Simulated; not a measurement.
# NaSe (doublet): RPA-PBE over vertical spin and charge gaps, cc-pVTZ

Aim: run NaSe (doublet) with these functionals over vertical spin and charge gaps, and hold them against the top wave-function level at the same points.

The runs use an electronic-structure code, Gaussian basis; cc-pVTZ, all electrons in the functionals, frozen cores in the correlation of double hybrids and RPA.

To be run: RPA-PBE, at charge 0, doublet; charge 0, quartet; charge 1, singlet; charge 1, triplet.

21 further runs of the same task are left out: 10 for a known fault of the program, 5 that didn't finish, 6 set aside as unsound or not needed. Runs told in other sessions of the task aren't counted.

## Step 1: What is computed

The geometry is a PBE0/def2-TZVP stationary point (not a proven minimum). No spin-orbit coupling is included. The filled d shell of Se may be among the frozen orbitals whatever the setting's name suggests.

2 atoms, charge 0, spin multiplicity 2.

Atoms are counted from 1 here; the program's logs count them from 0.

Bond lengths: Se1–Na2 2.604 Å.

No dispersion term is added.

The geometry shown and the zero of energy belong to the point charge 0, doublet. The yardstick, UCCSDT(Q), and other wave-function levels (R restricted, U unrestricted, valence and pair active spaces) come from earlier runs.

## Step 2: RPA-PBE, charge 0, doublet

in.yaml

```yaml
crystal:
  periodic: [false, false, false]
  atoms:
    - {symbol: Se, position_ang: [0.000000, 0.000000, 0.000000]}
    - {symbol: Na, position_ang: [0.000000, 0.000000, 2.604000]}
basis:
  gaussian: {orbitals: cc-pVTZ}
magnetization: {spin_polarized: true, initial_magnetization: 1}
hamiltonian: {xc: {name: PBE}}
correlation: {method: rpa, electrons: outside_noble_gas}
```

Launch:

```console
dft run in.yaml --threads 1 --pin off --events-out ev --progress --plain --max-ram 2393MiB
```

Output:

```text
Functional definition: PBE
  name "PBE"
  cite "Perdew, Burke & Ernzerhof, Phys. Rev. Lett. 77, 3865 (1996) doi:10.1103/PhysRevLett.77.3865"
  parent pbe
  parameter kappa = 0.804
  parameter beta = 0.06672455060314922
  exchange = pbe_x(kappa = kappa, mu = beta*pi^2/3)
  correlation = pbe_c(beta = beta)
471 factors; integrals over basis functions are off by at most 1.0e-3 eV
mean field evaluation 1: about -69752.8542 eV, gradient 1.2e1 eV
mean field evaluation 2: about -69752.8519 eV, gradient 1.2e1 eV
mean field evaluation 4: about -69754.2766 eV, gradient 2.4e0 eV
mean field evaluation 8: about -69754.3134 eV, gradient 4.1e-2 eV
mean field evaluation 16: about -69754.3134 eV, gradient 1.3e-5 eV
mean field evaluation 32: about -69754.3134 eV, gradient 5.9e-6 eV
mean field evaluation 64: about -69749.9335 eV, gradient 1.1e1 eV
mean field evaluation 96: about -69740.8913 eV, gradient 1.5e1 eV
mean field -69754.31337973 eV, -2563.4237355333 hartree, gradient 1.9e-6 eV, S^2 0.754436; 10 other end points of the search recorded, 0 dependent functions left out
19 core orbitals not correlated: weight in the atoms' cores, before any rotation towards them, 0.999 or more for the frozen orbitals, at most 0.000 for the correlated occupied ones
reference -69709.04080732 eV, -2561.7599991839 hartree; 4, 3 occupied and 54, 55 virtual orbitals, 471 factors
Total energy: -69715.77706492 eV, -2562.0075520848 hartree
```

Run time: 12 s. Hardware: 1 thread of AMD EPYC 7B13, shared host.

From the report: ⟨S²⟩ of the determinant 0.754 (pure doublet: 0.75).

## Step 3: RPA-PBE, charge 0, quartet

in.yaml: that of step 2 with these lines changed.

```diff
@@ -7,3 +7,3 @@
   gaussian: {orbitals: cc-pVTZ}
-magnetization: {spin_polarized: true, initial_magnetization: 1}
+magnetization: {spin_polarized: true, initial_magnetization: 3}
 hamiltonian: {xc: {name: PBE}}
```

Launched as before.

Output, shortened:

```text
Functional definition: PBE
  name "PBE"
  cite "Perdew, Burke & Ernzerhof, Phys. Rev. Lett. 77, 3865 (1996) doi:10.1103/PhysRevLett.77.3865"
  parent pbe
[...]
471 factors; integrals over basis functions are off by at most 1.0e-3 eV
[...]
mean field -69751.58667603 eV, -2563.3235310206 hartree, gradient 1.4e-6 eV, S^2 3.752639; 7 other end points of the search recorded, 0 dependent functions left out
19 core orbitals not correlated: weight in the atoms' cores, before any rotation towards them, 0.999 or more for the frozen orbitals, at most 0.001 for the correlated occupied ones
reference -69707.21042393 eV, -2561.6927338353 hartree; 5, 2 occupied and 53, 56 virtual orbitals, 471 factors
Total energy: -69713.28599765 eV, -2561.9160070511 hartree
```

It took 12 s on 1 thread of AMD EPYC 7B13, shared host.

From the report: ⟨S²⟩ of the determinant 3.753 (pure quartet: 3.75).

From charge 0, doublet: +57.4 kcal/mol.

## Step 4: RPA-PBE, charge 1, singlet

in.yaml: that of step 3 with these lines changed.

```diff
@@ -7,3 +7,4 @@
   gaussian: {orbitals: cc-pVTZ}
-magnetization: {spin_polarized: true, initial_magnetization: 3}
+total_charge: 1
+magnetization: {spin_polarized: true, initial_magnetization: 0}
 hamiltonian: {xc: {name: PBE}}
```

Launched as before.

Output, shortened:

```text
Functional definition: PBE
  name "PBE"
  cite "Perdew, Burke & Ernzerhof, Phys. Rev. Lett. 77, 3865 (1996) doi:10.1103/PhysRevLett.77.3865"
  parent pbe
[...]
471 factors; integrals over basis functions are off by at most 1.0e-3 eV
[...]
mean field -69746.65181685 eV, -2563.1421782906 hartree, gradient 1.8e-6 eV, S^2 1.005558; 13 other end points of the search recorded, 0 dependent functions left out
19 core orbitals not correlated: weight in the atoms' cores, before any rotation towards them, 0.999 or more for the frozen orbitals, at most 0.000 for the correlated occupied ones
reference -69702.58848821 eV, -2561.5228808305 hartree; 3, 3 occupied and 55, 55 virtual orbitals, 471 factors
Total energy: -69708.24024299 eV, -2561.7305789876 hartree
```

Run time: 24 s. Hardware: 1 thread of AMD EPYC 7B13, shared host.

From the report: ⟨S²⟩ of the determinant 1.006 (pure singlet: 0.00). The determinant of RPA-PBE (⟨S²⟩ 1.01) is far from a pure spin state, so its energy mixes those of several spin states; that is harmless only where they are near-degenerate.

From charge 0, doublet: +173.8 kcal/mol.

## Step 5: RPA-PBE, charge 1, triplet

in.yaml: that of step 4 with these lines changed.

```diff
@@ -8,3 +8,3 @@
 total_charge: 1
-magnetization: {spin_polarized: true, initial_magnetization: 0}
+magnetization: {spin_polarized: true, initial_magnetization: 2}
 hamiltonian: {xc: {name: PBE}}
```

The command is unchanged.

Output, shortened:

```text
Functional definition: PBE
  name "PBE"
  cite "Perdew, Burke & Ernzerhof, Phys. Rev. Lett. 77, 3865 (1996) doi:10.1103/PhysRevLett.77.3865"
  parent pbe
[...]
471 factors; integrals over basis functions are off by at most 1.0e-3 eV
[...]
mean field -69747.03258333 eV, -2563.1561712009 hartree, gradient 2.3e-7 eV, S^2 2.003239; 7 other end points of the search recorded, 0 dependent functions left out
19 core orbitals not correlated: weight in the atoms' cores, before any rotation towards them, 0.999 or more for the frozen orbitals, at most 0.000 for the correlated occupied ones
reference -69703.12344995 eV, -2561.5425403117 hartree; 4, 2 occupied and 54, 56 virtual orbitals, 471 factors
Total energy: -69708.57943431 eV, -2561.7430440385 hartree
```

Run time: 8.5 s. Hardware: 1 thread of AMD EPYC 7B13, shared host.

From the report: ⟨S²⟩ of the determinant 2.003 (pure triplet: 2.00).

From charge 0, doublet: +166.0 kcal/mol.

## Step 6: Against the wave-function levels

The yardstick is UCCSDT(Q), where the cluster series has nearly closed. It comes from earlier runs at the same points. Energies in kcal/mol, counted from charge 0, doublet; blanks weren't run or aren't comparable.

```csv
level,doublet to quartet,ionisation to the singlet cation,ionisation to the triplet cation
UCCSDT(Q),61.6,,159.9
RPA-PBE,57.4,173.8,166.0
```

Largest miss and mean time a point (UCCSDT(Q) took 53 s a point; shared hosts):

```csv
level,largest miss (kcal/mol),where,time a point
RPA-PBE,+6.1,ionisation to the triplet cation,14 s
```

## Step 7: Results

| quantity | value |
| --- | --- |
| doublet to quartet, UCCSDT(Q) | 61.6 kcal/mol |
| ionisation to the triplet cation, UCCSDT(Q) | 159.9 kcal/mol |
| largest miss, RPA-PBE | +6.1 kcal/mol (ionisation to the triplet cation) |

Misses are known at 2 of 3 points at best, and only functionals with that many are ranked. RPA-PBE strays by up to 6.1 kcal/mol, at ionisation to the triplet cation. RPA-PBE clearly breaks the spin symmetry at some points (⟨S²⟩ up to 1.01 above the pure value), so energy there is bought with a mixed spin. Functionals and the yardstick converge differently with the basis, so part of each miss in cc-pVTZ is the basis. 
